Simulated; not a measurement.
**ScAl2: convergence and cost**

Aim, for ScAl2: sweep the smearing width on a coarse mesh, then sweep the level of the exchange-correlation grid.

Computed with an electronic-structure code (DFT PBEsol, scalar-relativistic, plane waves, PAW, unless a step's input says otherwise).

### 1 The system as given

It takes space group Fd-3m (No. 227, cubic). Conventional cell: a = 7.555 Å, b = 7.555 Å, c = 7.555 Å, α = 90.00°, β = 90.00°, γ = 90.00°. Sc (site symmetry -43m) is surrounded by 12 Al at 3.13 Å and 4 Sc at 3.27 Å. Al (site symmetry -3m) is surrounded by 6 Al at 2.67 Å and 6 Sc at 3.13 Å.

Coordinates:

```xyz
6
Lattice="0.0000 3.7777 3.7777 3.7777 0.0000 3.7777 3.7777 3.7777 0.0000" Properties=species:S:1:pos:R:3 pbc="T T T"
Sc    3.7777    3.7777    3.7777
Sc    5.6665    5.6665    5.6665
Al    0.9444    0.9444    0.9444
Al    0.9444    2.8332    2.8332
Al    2.8332    0.9444    2.8332
Al    2.8332    2.8332    0.9444
```

Source of the structure: the Materials Project (structure only). It is taken as it stands there.

### 2 The base input

input.yaml reads:

```yaml
crystal:
  lattice:
    - [0.0, 3.7776526849, 3.7776526849]
    - [3.7776526849, 0.0, 3.7776526849]
    - [3.7776526849, 3.7776526849, 0.0]
  atoms:
    - { symbol: Sc, position: [0.5, 0.5, 0.5] }
    - { symbol: Sc, position: [0.75, 0.75, 0.75] }
    - { symbol: Al, position: [0.125, 0.125, 0.125] }
    - { symbol: Al, position: [0.625, 0.125, 0.125] }
    - { symbol: Al, position: [0.125, 0.625, 0.125] }
    - { symbol: Al, position: [0.125, 0.125, 0.625] }
basis:
  ecutwfc: 420
kpoints:
  mp_grid: { grid: [8, 8, 8] }
hamiltonian:
  xc: pbesol
scf:
  occupations: { method: gaussian, width: 0.1 }
output:
  forces: true
  stress: true
  eigenvalues: true
  populations: true
  write_density: true
  write_potential: true
  elf: true
  volumetric_format: npy
```


### 3 Smearing width on a coarse mesh set to Gaussian 0.01 eV

Changes to input.yaml since step 2:

```diff
@@ -15,3 +15,3 @@
 kpoints:
-  mp_grid: { grid: [8, 8, 8] }
+  mp_grid: { grid: [4, 4, 4] }
 hamiltonian:
@@ -19,3 +19,3 @@
 scf:
-  occupations: { method: gaussian, width: 0.1 }
+  occupations: { method: gaussian, width: 0.01 }
 output:
@@ -24,6 +24 @@
   eigenvalues: true
-  populations: true
-  write_density: true
-  write_potential: true
-  elf: true
-  volumetric_format: npy
```

On the command line:

```
dft run input.yaml --threads 1 --pin off --max-ram 2560MiB --backend cpu --events-out ev --progress --plain --runs-dir out
```

Standard output, shortened:

```text
Warning: RAYON_NUM_THREADS=1 ignored (pool sized by the plan → 1); use --threads N
[...]
Pseudopotentials: kind: paw
Pseudopotential: Sc, paw, valence charge 11, recommended cutoff 420 eV (normal), Sc.paw
Pseudopotential: Al, paw, valence charge 3, recommended cutoff 420 eV (normal), Al.paw
Functional definition: PBEsol
[...]
Crystal: 6 atoms, lattice volume = 107.819 Å³
Basis set: ecut = 420 eV, 2085 PW (Γ), exchange–correlation on 72×72×72 points (8 copies of the dense FFT grid, shifted against one another)
Bands: 23, of which v1, the nominal top of the filled ones, is band 17 counted from 1 (16 counted from 0)
Symmetry: 48 space group operations
Space group: Fd-3m (ITA 227), of the structure as read, at distance tolerance 4.8e-5 Å
k-points: 8 of 64
[...]
SCF iter   1: F=—  HF=-6323.982164 eV  |F-HF|=—  |Δ(HF+E_count)|=         —  Δρ=3.73e-3  dr2=1.49e-2  ethr=1.77e-3  ⟨swp⟩=6.9  Hψ=992  notcnv=0
[...]
SCF iter   6: F=-6323.978628 eV  HF=-6323.978628 eV  |F-HF|=4.37e-10  |Δ(HF+E_count)|=   6.40e-9  Δρ=9.46e-7  dr2=8.67e-10  ethr=9.01e-11  ⟨swp⟩=2.9  Hψ=572  notcnv=0
[...]
SCF converged after 6 iterations
Free energy (F): -6323.978628 eV
[...]
E sigma→0 (E₀):  -6323.977965 eV
Entropy (-TS):   -0.001325 eV (-0.221 meV/atom)
Fermi energy:    8.990034 eV
[...]
--- Forces (eV/Å), atoms counted from 1 ---
  atom   1  Sc     0.00000000    -0.00000000    -0.00000000
  atom   2  Sc     0.00000000    -0.00000000    -0.00000000
  atom   3  Al    -0.00000000     0.00000000     0.00000000
  atom   4  Al    -0.00000000    -0.00000000    -0.00000000
  atom   5  Al    -0.00000000    -0.00000000     0.00000000
  atom   6  Al    -0.00000000     0.00000000    -0.00000000
[...]
--- Stress (GPa, compression-positive) ---
       -0.922847       0.000000       0.000000
        0.000000      -0.922847      -0.000000
        0.000000       0.000000      -0.922847
  P = ⅓ Tr σ = -0.9228 GPa (-9.228 kbar)
--- Band table (eV; the first three rows and the last of 8) ---
  k-point 0: bands = ["-40.1824", "-40.1423", "-18.9557", "-18.9557", "-18.9557", "-18.8464", "-18.8464", "-18.8464", "-0.7104", "4.9810", "6.4446", "6.4446", "6.4446", "6.5371", "6.5371", "6.5371", "7.2631", "7.2631", "9.2881", "11.0655", "11.0655", "11.0655"]
[...]
```

Run time: 3.8 s. Hardware: 1 thread of Intel Xeon at 2.50GHz (Skylake/Cascade Lake), shared host; peak memory 0.36 GiB.

Result: -1053.9963 eV/atom at zero smearing, pressure -0.92 GPa and no gap on the mesh.

### 4 Smearing width on a coarse mesh set to Gaussian 0.05 eV

Changes to input.yaml since step 3:

```diff
@@ -19,3 +19,3 @@
 scf:
-  occupations: { method: gaussian, width: 0.01 }
+  occupations: { method: gaussian, width: 0.05 }
 output:
```

On the command line:

```
dft run input.yaml --threads 1 --pin off --max-ram 2560MiB --backend cpu --events-out ev --progress --plain --runs-dir out
```

Standard output, shortened:

```text
Warning: RAYON_NUM_THREADS=1 ignored (pool sized by the plan → 1); use --threads N
[...]
Pseudopotentials: kind: paw
Pseudopotential: Sc, paw, valence charge 11, recommended cutoff 420 eV (normal), Sc.paw
Pseudopotential: Al, paw, valence charge 3, recommended cutoff 420 eV (normal), Al.paw
Functional definition: PBEsol
[...]
Crystal: 6 atoms, lattice volume = 107.819 Å³
Basis set: ecut = 420 eV, 2085 PW (Γ), exchange–correlation on 72×72×72 points (8 copies of the dense FFT grid, shifted against one another)
Bands: 23, of which v1, the nominal top of the filled ones, is band 17 counted from 1 (16 counted from 0)
Symmetry: 48 space group operations
Space group: Fd-3m (ITA 227), of the structure as read, at distance tolerance 4.8e-5 Å
k-points: 8 of 64
[...]
SCF iter   1: F=—  HF=-6323.987461 eV  |F-HF|=—  |Δ(HF+E_count)|=         —  Δρ=3.73e-3  dr2=1.48e-2  ethr=1.77e-3  ⟨swp⟩=6.4  Hψ=981  notcnv=0
[...]
SCF iter   6: F=-6323.983928 eV  HF=-6323.983928 eV  |F-HF|=5.36e-10  |Δ(HF+E_count)|=   5.99e-9  Δρ=9.70e-7  dr2=9.49e-10  ethr=1.02e-10  ⟨swp⟩=2.9  Hψ=572  notcnv=0
[...]
SCF converged after 6 iterations
Free energy (F): -6323.983928 eV
[...]
E sigma→0 (E₀):  -6323.980615 eV
Entropy (-TS):   -0.006625 eV (-1.104 meV/atom)
Fermi energy:    9.017396 eV
[...]
--- Forces (eV/Å), atoms counted from 1 ---
  atom   1  Sc    -0.00000000    -0.00000000     0.00000000
  atom   2  Sc     0.00000000     0.00000000     0.00000000
  atom   3  Al    -0.00000000     0.00000000     0.00000000
  atom   4  Al    -0.00000000    -0.00000000    -0.00000000
  atom   5  Al    -0.00000000    -0.00000000     0.00000000
  atom   6  Al    -0.00000000    -0.00000000    -0.00000000
[...]
--- Stress (GPa, compression-positive) ---
       -0.922848      -0.000000       0.000000
        0.000000      -0.922848       0.000000
        0.000000      -0.000000      -0.922848
  P = ⅓ Tr σ = -0.9228 GPa (-9.228 kbar)
--- Band table (eV; the first three rows and the last of 8) ---
[... band rows left out ...]
[...]
```

Wall time 3.5 s (1 thread of Intel Xeon at 2.50GHz (Skylake/Cascade Lake), shared host); peak memory 0.36 GiB.

Read-out: -1053.9968 eV/atom at zero smearing, pressure -0.92 GPa and no gap on the mesh.

### 5 Smearing width on a coarse mesh: Gaussian 0.2 eV

Changes to input.yaml since step 4:

```diff
@@ -19,3 +19,3 @@
 scf:
-  occupations: { method: gaussian, width: 0.05 }
+  occupations: { method: gaussian, width: 0.2 }
 output:
```

On the command line:

```
dft run input.yaml --threads 1 --pin off --max-ram 2560MiB --backend cpu --events-out ev --progress --plain --runs-dir out
```

Standard output, shortened:

```text
Warning: RAYON_NUM_THREADS=1 ignored (pool sized by the plan → 1); use --threads N
[...]
Pseudopotentials: kind: paw
Pseudopotential: Sc, paw, valence charge 11, recommended cutoff 420 eV (normal), Sc.paw
Pseudopotential: Al, paw, valence charge 3, recommended cutoff 420 eV (normal), Al.paw
Functional definition: PBEsol
[...]
Crystal: 6 atoms, lattice volume = 107.819 Å³
Basis set: ecut = 420 eV, 2085 PW (Γ), exchange–correlation on 72×72×72 points (8 copies of the dense FFT grid, shifted against one another)
Bands: 23, of which v1, the nominal top of the filled ones, is band 17 counted from 1 (16 counted from 0)
Symmetry: 48 space group operations
Space group: Fd-3m (ITA 227), of the structure as read, at distance tolerance 4.8e-5 Å
k-points: 8 of 64
[...]
SCF iter   1: F=—  HF=-6324.012694 eV  |F-HF|=—  |Δ(HF+E_count)|=         —  Δρ=3.64e-3  dr2=1.48e-2  ethr=1.77e-3  ⟨swp⟩=6.0  Hψ=937  notcnv=0
[...]
SCF iter   6: F=-6324.009066 eV  HF=-6324.009066 eV  |F-HF|=6.55e-10  |Δ(HF+E_count)|=   4.77e-9  Δρ=1.01e-6  dr2=1.07e-9  ethr=9.90e-11  ⟨swp⟩=4.1  Hψ=693  notcnv=0
[...]
SCF converged after 6 iterations
Free energy (F): -6324.009066 eV
[...]
E sigma→0 (E₀):  -6323.983832 eV
Entropy (-TS):   -0.050467 eV (-8.411 meV/atom)
Fermi energy:    9.084301 eV
[...]
--- Forces (eV/Å), atoms counted from 1 ---
  atom   1  Sc     0.00000000    -0.00000000     0.00000000
  atom   2  Sc     0.00000000    -0.00000000    -0.00000000
  atom   3  Al    -0.00000000     0.00000000     0.00000000
  atom   4  Al    -0.00000000    -0.00000000    -0.00000000
  atom   5  Al    -0.00000000     0.00000000    -0.00000000
  atom   6  Al    -0.00000000     0.00000000    -0.00000000
[...]
--- Stress (GPa, compression-positive) ---
       -0.907056      -0.000000       0.000000
        0.000000      -0.907056      -0.000000
       -0.000000      -0.000000      -0.907056
  P = ⅓ Tr σ = -0.9071 GPa (-9.071 kbar)
--- Band table (eV; the first three rows and the last of 8) ---
[... band rows left out ...]
[...]
```

Wall time 3.5 s (1 thread of Intel Xeon at 2.50GHz (Skylake/Cascade Lake), shared host); peak memory 0.36 GiB.

This run gives -1053.9973 eV/atom at zero smearing, pressure -0.91 GPa and no gap on the mesh.

### 6 Smearing width on a coarse mesh: Gaussian 0.4 eV

Changes to input.yaml since step 5:

```diff
@@ -19,3 +19,3 @@
 scf:
-  occupations: { method: gaussian, width: 0.2 }
+  occupations: { method: gaussian, width: 0.4 }
 output:
```

On the command line:

```
dft run input.yaml --threads 1 --pin off --max-ram 2560MiB --backend cpu --events-out ev --progress --plain --runs-dir out
```

Standard output, shortened:

```text
Warning: RAYON_NUM_THREADS=1 ignored (pool sized by the plan → 1); use --threads N
[...]
Pseudopotentials: kind: paw
Pseudopotential: Sc, paw, valence charge 11, recommended cutoff 420 eV (normal), Sc.paw
Pseudopotential: Al, paw, valence charge 3, recommended cutoff 420 eV (normal), Al.paw
Functional definition: PBEsol
[...]
Crystal: 6 atoms, lattice volume = 107.819 Å³
Basis set: ecut = 420 eV, 2085 PW (Γ), exchange–correlation on 72×72×72 points (8 copies of the dense FFT grid, shifted against one another)
Bands: 23, of which v1, the nominal top of the filled ones, is band 17 counted from 1 (16 counted from 0)
Symmetry: 48 space group operations
Space group: Fd-3m (ITA 227), of the structure as read, at distance tolerance 4.8e-5 Å
k-points: 8 of 64
[...]
SCF iter   1: F=—  HF=-6324.093249 eV  |F-HF|=—  |Δ(HF+E_count)|=         —  Δρ=3.27e-3  dr2=1.13e-2  ethr=1.77e-3  ⟨swp⟩=5.8  Hψ=922  notcnv=0
[...]
SCF iter   6: F=-6324.090537 eV  HF=-6324.090537 eV  |F-HF|=1.32e-9  |Δ(HF+E_count)|=   8.42e-9  Δρ=2.14e-6  dr2=5.39e-9  ethr=2.94e-10  ⟨swp⟩=4.1  Hψ=668  notcnv=0
[...]
SCF converged after 6 iterations
Free energy (F): -6324.090537 eV
[...]
E sigma→0 (E₀):  -6323.980019 eV
Entropy (-TS):   -0.221036 eV (-36.839 meV/atom)
Fermi energy:    9.065329 eV
[...]
--- Forces (eV/Å), atoms counted from 1 ---
  atom   1  Sc    -0.00000000     0.00000000    -0.00000000
  atom   2  Sc     0.00000000     0.00000000     0.00000000
  atom   3  Al     0.00000000     0.00000000     0.00000000
  atom   4  Al    -0.00000000     0.00000000    -0.00000000
  atom   5  Al    -0.00000000     0.00000000    -0.00000000
  atom   6  Al    -0.00000000     0.00000000    -0.00000000
[...]
--- Stress (GPa, compression-positive) ---
       -0.811683      -0.000000       0.000000
        0.000000      -0.811683      -0.000000
        0.000000       0.000000      -0.811683
  P = ⅓ Tr σ = -0.8117 GPa (-8.117 kbar)
--- Band table (eV; the first three rows and the last of 8) ---
[... band rows left out ...]
[...]
```

Wall time 3.7 s (1 thread of Intel Xeon at 2.50GHz (Skylake/Cascade Lake), shared host); peak memory 0.36 GiB.

This run gives -1053.9967 eV/atom at zero smearing, pressure -0.81 GPa and no gap on the mesh.

[end of part 1 of 2]
